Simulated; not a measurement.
# Al3Cu: from a guess to a relaxed structure, part 2 of 2

The task: take a trial cell of Al3Cu to zero force and stress.

DFT PBE, scalar-relativistic, plane waves, PAW. The steps go on from the part before.

## Step 4: Final relaxation

The end of the coarse run is made exact in the group found at a tolerance of 0.06 Å and reduced to its primitive cell.

Contents of input.yaml:

```yaml
crystal:
  lattice:
    - [2.8025465026, 0.0, 0.0]
    - [-1.4012732513, 2.4270764665, 0.0]
    - [0.0, 0.0, 8.8534478221]
  atoms:
    - { symbol: Al, position: [0.6666666667, 0.3333333333, 0.5] }
    - { symbol: Al, position: [0.3333333333, 0.6666666667, 0.2332474394] }
    - { symbol: Al, position: [0.3333333333, 0.6666666667, 0.7667525606] }
    - { symbol: Cu, position: [0.6666666667, 0.3333333333, 0.0] }
basis:
  ecutwfc: 420
kpoints:
  mp_grid: { grid: [18, 18, 6] }
hamiltonian:
  xc: pbe
scf:
  occupations: { method: gaussian, width: 0.1 }
output:
  forces: true
  stress: true
  eigenvalues: true
relax:
  adjacent_minimum: "off"
  f_tol: 0.01
  max_steps: 80
  cell: { stress_tol: 0.05 }
```

Run with:

```console
dft run input.yaml --threads 1 --pin off --max-ram 2560MiB --backend cpu --events-out ev --progress --plain --runs-dir out
```

The log of the run:

```text
Warning: RAYON_NUM_THREADS=1 ignored (pool sized by the plan → 1); use --threads N
Engine: dft, aarch64-unknown-linux-gnu
Pseudopotentials: kind: paw
Pseudopotential: Al, paw, valence charge 3, recommended cutoff 420 eV (normal), Al.paw
Pseudopotential: Cu, paw, valence charge 19, recommended cutoff 420 eV (normal), Cu.paw
Functional definition: PBE
  parameter kappa = 0.804
  parameter beta = 0.06672455060314922
  exchange = pbe_x(kappa = kappa, mu = beta*pi^2/3)
  correlation = pbe_c(beta = beta)
Crystal: 4 atoms, lattice volume = 60.221 Å³
Basis set: ecut = 420 eV, 1181 PW (Γ), exchange–correlation on 40×40×120 points (8 copies of the dense FFT grid, shifted against one another)
Bands: 18, of which v1, the nominal top of the filled ones, is band 14 counted from 1 (13 counted from 0)
Symmetry: 12 space group operations
Space group: P-6m2 (ITA 187), of the structure as read, at distance tolerance 3.9e-5 Å
k-points: 148 of 1944 (time reversal used)
Non-local potential: Al, projectors of the file, l = 0: 2, l = 1: 2, l = 2: 1
Non-local potential: Cu, projectors of the file, l = 0: 3, l = 1: 2, l = 2: 3, l = 3: 1
PAW form: soft (Blöchl's): semilocal exchange-correlation on the pseudo side does not see the compensation charge
PAW one-centre angular grid: Al, 110 points (default); XC on 64 Gauss nodes
PAW one-centre angular grid: Cu, 590 points (default); XC on 64 Gauss nodes
Initial density: superposition of atomic densities (neutral atoms: chi_scale 0, normalization atom), corrected by the library's trained network
Initial wavefunctions: pseudopotential atomic-orbital guess
Functional: x = pbe(κ = 0.804, μ = 0.2195149727645171), c = pbe(β = 0.06672455060314922)
SCF iter   1: F=—  HF=-8237.759920 eV  |F-HF|=—  |Δ(HF+E_count)|=         —  Δρ=1.73e-3  dr2=3.30e-3  ethr=1.77e-3  ⟨swp⟩=6.1  Hψ=14436  notcnv=0
preconditioner: auto → none  [metal: Δε(μ)=0.012 eV  Ē_g=7.144 eV  σ=0.100 eV  W_gap=0.07  n_scr=6 (ndim 8)  ℏωp=21.4 eV  f_vac=0.000  D(μ)=1.86/eV (n_scr^D=6)  sad-step TF]
SCF iter   2: F=—  HF=-8237.759974 eV  |F-HF|=—  |Δ(HF+E_count)|=   5.37e-5  Δρ=1.38e-3  dr2=2.51e-3  ethr=1.18e-5  ⟨swp⟩=1.7  Hψ=4036  notcnv=0
SCF iter   3: F=—  HF=-8237.759850 eV  |F-HF|=—  |Δ(HF+E_count)|=   1.23e-4  Δρ=7.33e-4  dr2=1.28e-3  ethr=8.95e-6  ⟨swp⟩=1.8  Hψ=2966  notcnv=0
SCF iter   4: F=—  HF=-8237.759735 eV  |F-HF|=—  |Δ(HF+E_count)|=   1.16e-4  Δρ=1.31e-4  dr2=1.30e-4  ethr=4.58e-6  ⟨swp⟩=1.7  Hψ=2865  notcnv=0
SCF iter   5: F=—  HF=-8237.759719 eV  |F-HF|=—  |Δ(HF+E_count)|=   1.58e-5  Δρ=1.31e-4  dr2=6.51e-6  ethr=4.63e-7  ⟨swp⟩=1.9  Hψ=3193  notcnv=0
SCF iter   6: F=—  HF=-8237.759725 eV  |F-HF|=—  |Δ(HF+E_count)|=   5.99e-6  Δρ=7.39e-5  dr2=2.16e-6  ethr=2.33e-8  ⟨swp⟩=2.1  Hψ=3977  notcnv=0
SCF iter   7: F=—  HF=-8237.759725 eV  |F-HF|=—  |Δ(HF+E_count)|=   4.24e-7  Δρ=2.89e-5  dr2=3.48e-7  ethr=7.72e-9  ⟨swp⟩=2.4  Hψ=3579  notcnv=0
SCF iter   8: F=-8237.759725 eV  HF=-8237.759725 eV  |F-HF|=1.14e-8  |Δ(HF+E_count)|=   6.26e-8  Δρ=4.78e-6  dr2=9.73e-9  ethr=3.57e-10  ⟨swp⟩=4.7  Hψ=9259  notcnv=0
SCF 1 converged in 8 iterations: F = -8237.759725 eV  dr2 = 9.73e-9
relax step   1: F+E_penalty+E_count = -8237.75972451 eV  Δ(F+E_penalty+E_count) = +0.000e0 eV  max|allowed force component| = 1.040e-1 eV/Å  Δτ_max = 0.0000 Å  P = +0.753 GPa  Ω = 60.221 Å³  (8 SCF iters, dr2 threshold 1.00e-7 eV, accepted)
Crystal: 4 atoms, lattice volume = 60.952 Å³
Basis set: ecut = 420 eV, 1193 PW (Γ), exchange–correlation on 40×40×120 points (8 copies of the dense FFT grid, shifted against one another)
Initial density: handed on by an earlier stage of this run
Initial wavefunctions: those handed on with the density
iter 1 solved again at ethr=1.28e-4 eV; its pass at ethr=3.10e-3 eV (dr2=3.59e-2 eV) is discarded
SCF iter   1: F=—  HF=-8237.766403 eV  |F-HF|=—  |Δ(HF+E_count)|=         —  Δρ=4.12e-3  dr2=3.60e-2  ethr=1.28e-4  ⟨swp⟩=1.0  Hψ=14740  notcnv=0
preconditioner: auto → none  [metal: Δε(μ)=0.002 eV  Ē_g=7.148 eV  σ=0.100 eV  W_gap=0.01  n_scr=6 (ndim 8)  ℏωp=21.3 eV  f_vac=0.000  D(μ)=1.67/eV (n_scr^D=6)]
SCF iter   2: F=—  HF=-8237.764188 eV  |F-HF|=—  |Δ(HF+E_count)|=   2.22e-3  Δρ=1.23e-3  dr2=1.05e-2  ethr=1.28e-4  ⟨swp⟩=1.7  Hψ=3023  notcnv=0
SCF iter   3: F=—  HF=-8237.762996 eV  |F-HF|=—  |Δ(HF+E_count)|=   1.19e-3  Δρ=4.30e-4  dr2=5.83e-4  ethr=3.76e-5  ⟨swp⟩=1.6  Hψ=3115  notcnv=0
SCF iter   4: F=—  HF=-8237.762902 eV  |F-HF|=—  |Δ(HF+E_count)|=   9.39e-5  Δρ=1.95e-4  dr2=2.40e-5  ethr=2.08e-6  ⟨swp⟩=2.0  Hψ=3673  notcnv=0
SCF iter   5: F=—  HF=-8237.762899 eV  |F-HF|=—  |Δ(HF+E_count)|=   3.30e-6  Δρ=5.76e-5  dr2=1.18e-6  ethr=8.55e-8  ⟨swp⟩=2.4  Hψ=3917  notcnv=0
SCF iter   6: F=-8237.762898 eV  HF=-8237.762898 eV  |F-HF|=2.45e-9  |Δ(HF+E_count)|=   2.50e-7  Δρ=1.37e-5  dr2=5.90e-8  ethr=1.43e-9  ⟨swp⟩=5.4  Hψ=12011  notcnv=0
SCF 2 converged in 6 iterations: F = -8237.762898 eV  dr2 = 5.90e-8
relax step   2: F+E_penalty+E_count = -8237.76289848 eV  Δ(F+E_penalty+E_count) = -3.174e-3 eV  max|allowed force component| = 1.050e-2 eV/Å  Δτ_max = 0.0187 Å  P = -0.165 GPa  Ω = 60.952 Å³  energy of the carried Pulay correction = -3.346e-4 eV  (6 SCF iters, dr2 threshold 4.00e-7 eV, accepted)
Crystal: 4 atoms, lattice volume = 60.865 Å³
iter 1 solved again at ethr=9.06e-7 eV; its pass at ethr=3.10e-3 eV (dr2=2.54e-4 eV) is discarded
SCF iter   1: F=—  HF=-8237.763194 eV  |F-HF|=—  |Δ(HF+E_count)|=         —  Δρ=6.34e-4  dr2=2.67e-4  ethr=9.06e-7  ⟨swp⟩=2.2  Hψ=14591  notcnv=0
preconditioner: auto → none  [metal: Δε(μ)=0.010 eV  Ē_g=7.096 eV  σ=0.100 eV  W_gap=0.06  n_scr=6 (ndim 8)  ℏωp=21.3 eV  f_vac=0.000  D(μ)=1.71/eV (n_scr^D=6)]
SCF iter   2: F=—  HF=-8237.763173 eV  |F-HF|=—  |Δ(HF+E_count)|=   2.09e-5  Δρ=1.15e-4  dr2=5.19e-6  ethr=9.06e-7  ⟨swp⟩=2.0  Hψ=3551  notcnv=0
SCF iter   3: F=—  HF=-8237.763170 eV  |F-HF|=—  |Δ(HF+E_count)|=   2.58e-6  Δρ=6.66e-5  dr2=2.06e-6  ethr=1.85e-8  ⟨swp⟩=2.0  Hψ=4658  notcnv=0
SCF iter   4: F=—  HF=-8237.763170 eV  |F-HF|=—  |Δ(HF+E_count)|=   2.95e-8  Δρ=2.73e-5  dr2=2.88e-6  ethr=7.37e-9  ⟨swp⟩=2.0  Hψ=3845  notcnv=0
iter 5 did not close the SCF: its close was put off for the readings that it lacked (scf_convergence_deferred on its scf_iter line)
SCF iter   5: F=-8237.763170 eV  HF=-8237.763170 eV  |F-HF|=2.12e-8  |Δ(HF+E_count)|=   4.09e-7  Δρ=7.78e-6  dr2=3.56e-8  ethr=7.37e-9  ⟨swp⟩=1.8  Hψ=3152  notcnv=0
SCF iter   6: F=-8237.763170 eV  HF=-8237.763170 eV  |F-HF|=7.28e-11  |Δ(HF+E_count)|=   2.08e-9  Δρ=2.24e-6  dr2=2.14e-9  ethr=1.27e-10  ⟨swp⟩=2.0  Hψ=8201  notcnv=0
SCF 3 converged in 6 iterations: F = -8237.763170 eV  dr2 = 2.14e-9
relax step   3: F+E_penalty+E_count = -8237.76316986 eV  Δ(F+E_penalty+E_count) = -2.714e-4 eV  max|allowed force component| = 2.487e-3 eV/Å  Δτ_max = 0.0007 Å  P = -0.033 GPa  Ω = 60.865 Å³  energy of the carried Pulay correction = -2.947e-4 eV  (6 SCF iters, dr2 threshold 4.00e-7 eV, accepted)
Crystal: 4 atoms, lattice volume = 60.828 Å³
iter 1 solved again at ethr=4.04e-7 eV; its pass at ethr=3.10e-3 eV (dr2=1.13e-4 eV) is discarded
SCF iter   1: F=—  HF=-8237.763270 eV  |F-HF|=—  |Δ(HF+E_count)|=         —  Δρ=4.05e-4  dr2=1.20e-4  ethr=4.04e-7  ⟨swp⟩=2.2  Hψ=15238  notcnv=0
preconditioner: auto → none  [metal: Δε(μ)=0.007 eV  Ē_g=7.108 eV  σ=0.100 eV  W_gap=0.04  n_scr=6 (ndim 8)  ℏωp=21.3 eV  f_vac=0.000  D(μ)=1.64/eV (n_scr^D=6)]
SCF iter   2: F=—  HF=-8237.763261 eV  |F-HF|=—  |Δ(HF+E_count)|=   9.33e-6  Δρ=9.85e-5  dr2=9.27e-6  ethr=4.04e-7  ⟨swp⟩=2.3  Hψ=3633  notcnv=0
SCF iter   3: F=—  HF=-8237.763267 eV  |F-HF|=—  |Δ(HF+E_count)|=   6.25e-6  Δρ=4.14e-5  dr2=2.53e-6  ethr=3.31e-8  ⟨swp⟩=2.1  Hψ=3483  notcnv=0
SCF iter   4: F=—  HF=-8237.763267 eV  |F-HF|=—  |Δ(HF+E_count)|=   1.30e-7  Δρ=2.70e-5  dr2=1.05e-6  ethr=9.03e-9  ⟨swp⟩=2.2  Hψ=3495  notcnv=0
iter 5 did not close the SCF: its close was put off for the readings that it lacked (scf_convergence_deferred on its scf_iter line)
SCF iter   5: F=-8237.763267 eV  HF=-8237.763267 eV  |F-HF|=1.37e-9  |Δ(HF+E_count)|=   1.80e-7  Δρ=5.47e-6  dr2=1.22e-8  ethr=3.76e-9  ⟨swp⟩=2.0  Hψ=3645  notcnv=0
SCF iter   6: F=-8237.763267 eV  HF=-8237.763267 eV  |F-HF|=1.86e-10  |Δ(HF+E_count)|=   1.25e-9  Δρ=1.27e-6  dr2=6.03e-10  ethr=4.36e-11  ⟨swp⟩=2.0  Hψ=8382  notcnv=0
SCF 4 converged in 6 iterations: F = -8237.763267 eV  dr2 = 6.03e-10
relax step   4: F+E_penalty+E_count = -8237.76326686 eV  Δ(F+E_penalty+E_count) = -9.700e-5 eV  max|allowed force component| = 6.298e-4 eV/Å  Δτ_max = 0.0001 Å  P = +0.020 GPa  Ω = 60.828 Å³  energy of the carried Pulay correction = -2.779e-4 eV  (6 SCF iters, dr2 threshold 8.66e-8 eV, accepted)
Crystal: 4 atoms, lattice volume = 60.842 Å³
iter 1 solved again at ethr=5.26e-8 eV; its pass at ethr=3.10e-3 eV (dr2=1.47e-5 eV) is discarded
SCF iter   1: F=—  HF=-8237.763255 eV  |F-HF|=—  |Δ(HF+E_count)|=         —  Δρ=1.17e-4  dr2=1.54e-5  ethr=5.26e-8  ⟨swp⟩=2.3  Hψ=14723  notcnv=0
preconditioner: auto → none  [metal: Δε(μ)=0.009 eV  Ē_g=7.106 eV  σ=0.100 eV  W_gap=0.05  n_scr=6 (ndim 8)  ℏωp=21.3 eV  f_vac=0.000  D(μ)=1.64/eV (n_scr^D=6)]
SCF iter   2: F=—  HF=-8237.763269 eV  |F-HF|=—  |Δ(HF+E_count)|=   1.44e-5  Δρ=2.40e-5  dr2=2.20e-6  ethr=5.26e-8  ⟨swp⟩=1.7  Hψ=2890  notcnv=0
SCF iter   3: F=—  HF=-8237.763265 eV  |F-HF|=—  |Δ(HF+E_count)|=   3.54e-6  Δρ=1.29e-5  dr2=4.27e-7  ethr=7.86e-9  ⟨swp⟩=1.7  Hψ=3005  notcnv=0
SCF iter   4: F=—  HF=-8237.763265 eV  |F-HF|=—  |Δ(HF+E_count)|=   5.76e-8  Δρ=1.14e-5  dr2=5.79e-8  ethr=1.52e-9  ⟨swp⟩=2.0  Hψ=3721  notcnv=0
iter 5 did not close the SCF: its close was put off for the readings that it lacked (scf_convergence_deferred on its scf_iter line)
SCF iter   5: F=-8237.763265 eV  HF=-8237.763265 eV  |F-HF|=6.38e-10  |Δ(HF+E_count)|=   1.24e-8  Δρ=1.75e-6  dr2=1.53e-9  ethr=2.07e-10  ⟨swp⟩=2.0  Hψ=3459  notcnv=0
SCF iter   6: F=-8237.763265 eV  HF=-8237.763265 eV  |F-HF|=5.46e-12  |Δ(HF+E_count)|=  2.36e-10  Δρ=4.44e-7  dr2=7.85e-11  ethr=5.47e-12  ⟨swp⟩=1.8  Hψ=8181  notcnv=0
SCF 5 converged in 6 iterations: F = -8237.763265 eV  dr2 = 7.85e-11
relax step   5: F+E_penalty+E_count = -8237.76326534 eV  Δ(F+E_penalty+E_count) = +1.513e-6 eV  max|allowed force component| = 1.591e-4 eV/Å  Δτ_max = 0.0002 Å  P = +0.001 GPa  Ω = 60.842 Å³  energy of the carried Pulay correction = -2.845e-4 eV  (6 SCF iters, dr2 threshold 8.45e-9 eV, accepted)
Initial wavefunctions: pseudopotential atomic-orbital guess (no wavefunctions were taken with the density)
iter 1 solved again at ethr=8.11e-8 eV; its pass at ethr=3.10e-3 eV (dr2=2.27e-5 eV) is discarded
SCF iter   1: F=—  HF=-8237.763492 eV  |F-HF|=—  |Δ(HF+E_count)|=         —  Δρ=2.43e-4  dr2=7.55e-7  ethr=8.11e-8  ⟨swp⟩=3.0  Hψ=21213  notcnv=0
preconditioner: auto → none  [metal: Δε(μ)=0.009 eV  Ē_g=7.105 eV  σ=0.100 eV  W_gap=0.05  n_scr=6 (ndim 8)  ℏωp=21.3 eV  f_vac=0.000  D(μ)=1.65/eV (n_scr^D=6)]
SCF iter   2: F=—  HF=-8237.763559 eV  |F-HF|=—  |Δ(HF+E_count)|=   6.68e-5  Δρ=1.21e-4  dr2=1.97e-7  ethr=2.70e-9  ⟨swp⟩=2.0  Hψ=3934  notcnv=0
SCF iter   3: F=—  HF=-8237.763578 eV  |F-HF|=—  |Δ(HF+E_count)|=   1.88e-5  Δρ=1.36e-5  dr2=8.31e-8  ethr=7.03e-10  ⟨swp⟩=2.1  Hψ=3706  notcnv=0
SCF iter   4: F=—  HF=-8237.763578 eV  |F-HF|=—  |Δ(HF+E_count)|=   2.76e-9  Δρ=1.51e-6  dr2=8.19e-9  ethr=2.97e-10  ⟨swp⟩=2.0  Hψ=3823  notcnv=0
SCF iter   5: F=—  HF=-8237.763578 eV  |F-HF|=—  |Δ(HF+E_count)|=  1.31e-10  Δρ=4.53e-7  dr2=2.78e-10  ethr=2.92e-11  ⟨swp⟩=1.6  Hψ=2831  notcnv=0
SCF iter   6: F=-8237.763578 eV  HF=-8237.763578 eV  |F-HF|=3.64e-12  |Δ(HF+E_count)|=  2.18e-11  Δρ=2.23e-7  dr2=3.36e-11  ethr=1.00e-12  ⟨swp⟩=4.1  Hψ=8515  notcnv=0
SCF 6 converged in 6 iterations: F = -8237.763578 eV  dr2 = 3.36e-11
relax step   6: F+E_penalty+E_count = -8237.76357782 eV  Δ(F+E_penalty+E_count) = -3.125e-4 eV  max|allowed force component| = 1.847e-4 eV/Å  Δτ_max = 0.0000 Å  P = +0.006 GPa  Ω = 60.842 Å³  stress off target by 1.37e-2 GPa  SCF on the basis re-selected at this cell (its energy is not comparable with the rows above)  (6 SCF iters)
basis re-selected at this cell: Δ(F+E_penalty+E_count) = -3.125e-4 eV, ΔP = +0.006 GPa vs the last step (what re-selecting the basis moved, of the pressure what is left beyond the Pulay correction that the steps carried, after the strain that the cell walked since its last selection, with what the two solves' SCF thresholds leave and, on support functions, any second-order correction that the steps lacked; it is no measure of the basis error at this ecutwfc). This SCF's stress stands 1.37e-2 GPa from its target on what of the cell is left free (relax.cell.stress_tol is 5.00e-2 GPa) and its largest allowed force component is 1.85e-4 eV/Å (relax.f_tol is 1.00e-2 eV/Å): within both
SCF converged after 6 iterations
Free energy (F): -8237.763578 eV
Harris-Foulkes:  -8237.763578 eV  (|F-HF|=3.64e-12)
Internal energy: -8237.755348 eV  (E = F + TS)
E sigma→0 (E₀):  -8237.759463 eV
Entropy (-TS):   -0.008230 eV (-2.057 meV/atom)
Fermi energy:    9.804765 eV
--- Per-component energies (eV) ---
  E_band       = -455.342718
  E_kinetic    = 368.557655
  E_local      = -8390.356959  (includes V_loc(G=0)·N_el)
  E_nonlocal   = 420.207884
  E_hartree    = 3905.711060
  E_xc         = -208.958752
  E_vxc        = -202.689197  (∫ρ·V_xc dr)
  E_paw        = -3064.695218  (= ΣΔE_a)
  E_vpaw       = -462.484900  (= ΣTr[D̂ρ^β])
  E_aug_tail   = 0.000281  (compensation charges beyond the density's cutoff)
  E_ewald      = -1268.221300
  E_smearing   = -0.008230  (= −TS)
  E_closure    = -0.000000  (closes the sum)
  Σ components = -8237.763578   (vs F -8237.763578, Δ=0.00e0)
--- Forces (eV/Å), atoms counted from 1 ---
  atom   1  Al     0.00000000     0.00000000     0.00000000
  atom   2  Al     0.00000000     0.00000000     0.00018466
  atom   3  Al     0.00000000     0.00000000    -0.00018466
  atom   4  Cu     0.00000000    -0.00000000     0.00000000
  max |Σ_I F_I| component: 1.61e-16 eV/Å
--- Stress (GPa, compression-positive) ---
        0.013743       0.000000       0.000000
        0.000000       0.013743       0.000000
        0.000000       0.000000      -0.008092
  P = ⅓ Tr σ = 0.0065 GPa (0.065 kbar)
--- Band table (eV; the first three rows and the last of 148) ---
  k-point 0: bands = ["-103.4117", "-60.8883", "-60.7120", "-60.7120", "-1.2202", "0.4249", "1.0752", "5.1673", "6.0226", "6.4492", "6.4492", "6.7491", "6.7491", "7.7291", "15.0522", "16.2079", "21.2232", "21.2232"]
  k-point 1: bands = ["-103.4117", "-60.8883", "-60.7120", "-60.7120", "-1.1724", "0.1064", "1.4902", "4.7916", "5.9351", "6.4492", "6.4492", "6.7491", "6.7491", "8.2748", "13.9191", "17.3991", "21.2600", "21.2600"]
  k-point 2: bands = ["-103.4117", "-60.8883", "-60.7120", "-60.7120", "-1.0390", "-0.3026", "2.1846", "4.0035", "5.8846", "6.4492", "6.4492", "6.7491", "6.7491", "9.3438", "12.4755", "18.9987", "21.3489", "21.3489"]
  k-point 147: bands = ["-103.4094", "-60.8852", "-60.7295", "-60.7293", "5.6167", "5.6663", "5.6966", "5.7271", "6.0443", "7.0017", "7.1272", "7.4898", "8.3145", "8.3409", "8.9964", "10.9438", "11.0843", "11.5571"]
--- Relaxed structure (5 steps of the walk, 5 accepted, 1 SCFs on fresh bases) ---
  F+E_penalty+E_count = -8237.76357782 eV   max|allowed force component| = 1.847e-4 eV/Å   (the final SCF, on the basis selected at the relaxed cell)
  cell:  # Å, volume = 60.8421 Å³
    - [2.817254308966065, 1.1750665153675035e-32, 0.0]
    - [-1.4086271544830324, 2.4398138004857866, 0.0]
    - [0.0, 0.0, 8.851600302390722]
  atoms:
    - { symbol: Al, position: [0.6666666666666667, 0.3333333333333332, 0.4999999999999999] }
    - { symbol: Al, position: [0.33333333333333326, 0.6666666666666665, 0.2310363041580197] }
    - { symbol: Al, position: [0.33333333333333326, 0.6666666666666665, 0.76896369584198] }
    - { symbol: Cu, position: [0.6666666666666667, 0.3333333333333332, 9.873419024218024e-20] }
```

It took 2 min on 1 thread of Arm Neoverse V1, shared host; peak memory 0.43 GiB.

The steps of the relaxation:

| step | E - E(step 1) (eV/cell) | largest force component (eV/Å) | pressure (GPa) | volume (Å³) |
| --- | --- | --- | --- | --- |
| 1 | 0.0000 | 0.1040 | 0.75 | 60.22 |
| 2 | -0.0032 | 0.0105 | -0.17 | 60.95 |
| 3 | -0.0034 | 0.0025 | -0.03 | 60.86 |
| 4 | -0.0035 | 0.0006 | 0.02 | 60.83 |
| 5 | -0.0035 | 0.0002 | 0.00 | 60.84 |
| 6 | -0.0039 | 0.0002 | 0.01 | 60.84 |

Step 1 is the start. Step 6 repeats the geometry before it on a plane-wave basis chosen anew for that cell, so its energy need not be comparable with the rows above.

|  | before | after | change |
| --- | --- | --- | --- |
| a (Å) | 2.803 | 2.817 | +0.5 % |
| b (Å) | 2.803 | 2.817 | +0.5 % |
| c (Å) | 8.853 | 8.852 | 0.0 % |
| volume (Å³/atom) | 15.06 | 15.21 | +1.0 % |
| shortest distance (Å) | 2.623 | 2.613 | -0.4 % |
| space group (0.01 Å) | P-6m2 | P-6m2 | same |

Forces and stress were held to the start's 12 operations: a distortion of lower symmetry was not tested.

## Step 5: A run with other settings

Contents of input.yaml:

```yaml
crystal:
  lattice:
    - [5.323839, 0.0, 0.0]
    - [-2.6619195, 4.61057982, 0.0]
    - [0.0, 0.0, 16.72710012]
  atoms:
    - { symbol: Al, position: [0.6666666667, 0.3333333333, 0.5] }
    - { symbol: Al, position: [0.3333333333, 0.6666666667, 0.2310363042] }
    - { symbol: Al, position: [0.3333333333, 0.6666666667, 0.7689636958] }
    - { symbol: Cu, position: [0.6666666667, 0.3333333333, 0.0] }
basis:
  ecutwfc: 420
kpoints:
  mp_grid: { grid: [18, 18, 6] }
hamiltonian:
  xc: pbe
scf:
  occupations: { method: gaussian, width: 0.1 }
  max_iter: 50
output:
  forces: true
  eigenvalues: true
  stress: true
```

Run with:

```console
dft run input.yaml --threads 1 --pin off --max-ram 2560MiB --backend cpu --events-out ev --progress --plain --runs-dir out
```

The log of the run:

```text
Warning: RAYON_NUM_THREADS=1 ignored (pool sized by the plan → 1); use --threads N
[... 9 set-up lines as earlier in the session ...]
Crystal: 4 atoms, lattice volume = 410.583 Å³
Basis set: ecut = 420 eV, 8005 PW (Γ), exchange–correlation on 72×72×240 points (8 copies of the dense FFT grid, shifted against one another)
Bands: 18, of which v1, the nominal top of the filled ones, is band 14 counted from 1 (13 counted from 0)
[... 1 set-up line as earlier in the session ...]
Space group: P-6m2 (ITA 187), of the structure as read, at distance tolerance 7.4e-5 Å
k-points: 148 of 1944 (time reversal used)
[... 8 set-up lines as earlier in the session ...]
SCF iter   1: F=—  HF=-8226.079162 eV  |F-HF|=—  |Δ(HF+E_count)|=         —  Δρ=5.76e-3  dr2=1.27e0  ethr=1.77e-3  ⟨swp⟩=4.0  Hψ=11128  notcnv=0
preconditioner: auto → LDOS  [metal: Δε(μ)=0.003 eV  Ē_g=2.317 eV  σ=0.100 eV  W_gap=0.02  n_scr=38 (ndim 8)  ℏωp=8.2 eV  f_vac=0.097  D(μ)=10.02/eV (n_scr^D=64)  β→1.0]
SCF iter   2: F=—  HF=-8225.996829 eV  |F-HF|=—  |Δ(HF+E_count)|=   8.23e-2  Δρ=2.02e-2  dr2=4.83e0  ethr=1.77e-3  ⟨swp⟩=3.4  Hψ=5490  notcnv=0  recentre
SCF iter   3: F=—  HF=-8225.968606 eV  |F-HF|=—  |Δ(HF+E_count)|=   2.82e-2  Δρ=2.96e-3  dr2=3.36e-1  ethr=1.77e-3  ⟨swp⟩=2.0  Hψ=4260  notcnv=0
SCF iter   4: F=—  HF=-8226.073692 eV  |F-HF|=—  |Δ(HF+E_count)|=   1.05e-1  Δρ=4.19e-2  dr2=1.00e1  ethr=1.20e-3  ⟨swp⟩=2.6  Hψ=4507  notcnv=0  recentre
SCF iter   5: F=—  HF=-8225.943420 eV  |F-HF|=—  |Δ(HF+E_count)|=   1.30e-1  Δρ=1.00e-3  dr2=2.35e-2  ethr=1.20e-3  ⟨swp⟩=2.0  Hψ=5220  notcnv=0
SCF iter   6: F=—  HF=-8225.970861 eV  |F-HF|=—  |Δ(HF+E_count)|=   2.74e-2  Δρ=3.91e-4  dr2=2.00e-3  ethr=8.38e-5  ⟨swp⟩=2.0  Hψ=3967  notcnv=0
SCF iter   7: F=—  HF=-8225.975509 eV  |F-HF|=—  |Δ(HF+E_count)|=   4.65e-3  Δρ=1.23e-4  dr2=1.64e-4  ethr=7.14e-6  ⟨swp⟩=2.0  Hψ=4217  notcnv=0
SCF iter   8: F=—  HF=-8225.975620 eV  |F-HF|=—  |Δ(HF+E_count)|=   1.11e-4  Δρ=6.32e-5  dr2=2.91e-5  ethr=5.85e-7  ⟨swp⟩=2.0  Hψ=4256  notcnv=0
SCF iter   9: F=—  HF=-8225.975640 eV  |F-HF|=—  |Δ(HF+E_count)|=   1.98e-5  Δρ=1.83e-5  dr2=2.90e-6  ethr=1.04e-7  ⟨swp⟩=2.0  Hψ=4219  notcnv=0
SCF iter  10: F=—  HF=-8225.975645 eV  |F-HF|=—  |Δ(HF+E_count)|=   5.21e-6  Δρ=1.75e-5  dr2=3.02e-6  ethr=1.04e-8  ⟨swp⟩=2.1  Hψ=4343  notcnv=0
SCF iter  11: F=—  HF=-8225.975645 eV  |F-HF|=—  |Δ(HF+E_count)|=   4.95e-8  Δρ=5.97e-6  dr2=1.41e-7  ethr=1.04e-8  ⟨swp⟩=2.2  Hψ=3682  notcnv=0
```

Run time: 99 s. Hardware: 1 thread of Arm Neoverse V1, shared host.

## Step 6: What went wrong

The job was cancelled at its limit on wall time.

Lengths in bohr were typed where ångström are read, so every distance is 1.89 times too long and the bonds are broken. The shortest distance in the input is 4.94 Å, between atoms 2 (Al) and 4 (Cu).

The cure: divide the lengths by 1.8897.

## Step 7: Outcome

The summary covers parts 1 to 2. Changes of volume or cell count from the first structure of part 1.

| quantity | value |
| --- | --- |
| symmetry at the end (tolerance 0.05 Å) | space group P-6m2 (No. 187) |
| conventional cell | a = 2.817 Å, b = 2.817 Å, c = 8.852 Å, α = 90.00°, β = 90.00°, γ = 120.00° |
| volume | 15.21 Å³/atom |
| energy over the elements | -0.02 eV/atom |
| gap on the mesh | none (metal) |

What this shows: The space group P-6m2 (No. 187) is kept, and the volume per atom grows by 19.5 % from the first guess. The formation energy of this structure is too near zero to say whether it is bound against the elements. No finished test with a distortion of lower symmetry is shown, so the end may be a saddle point.
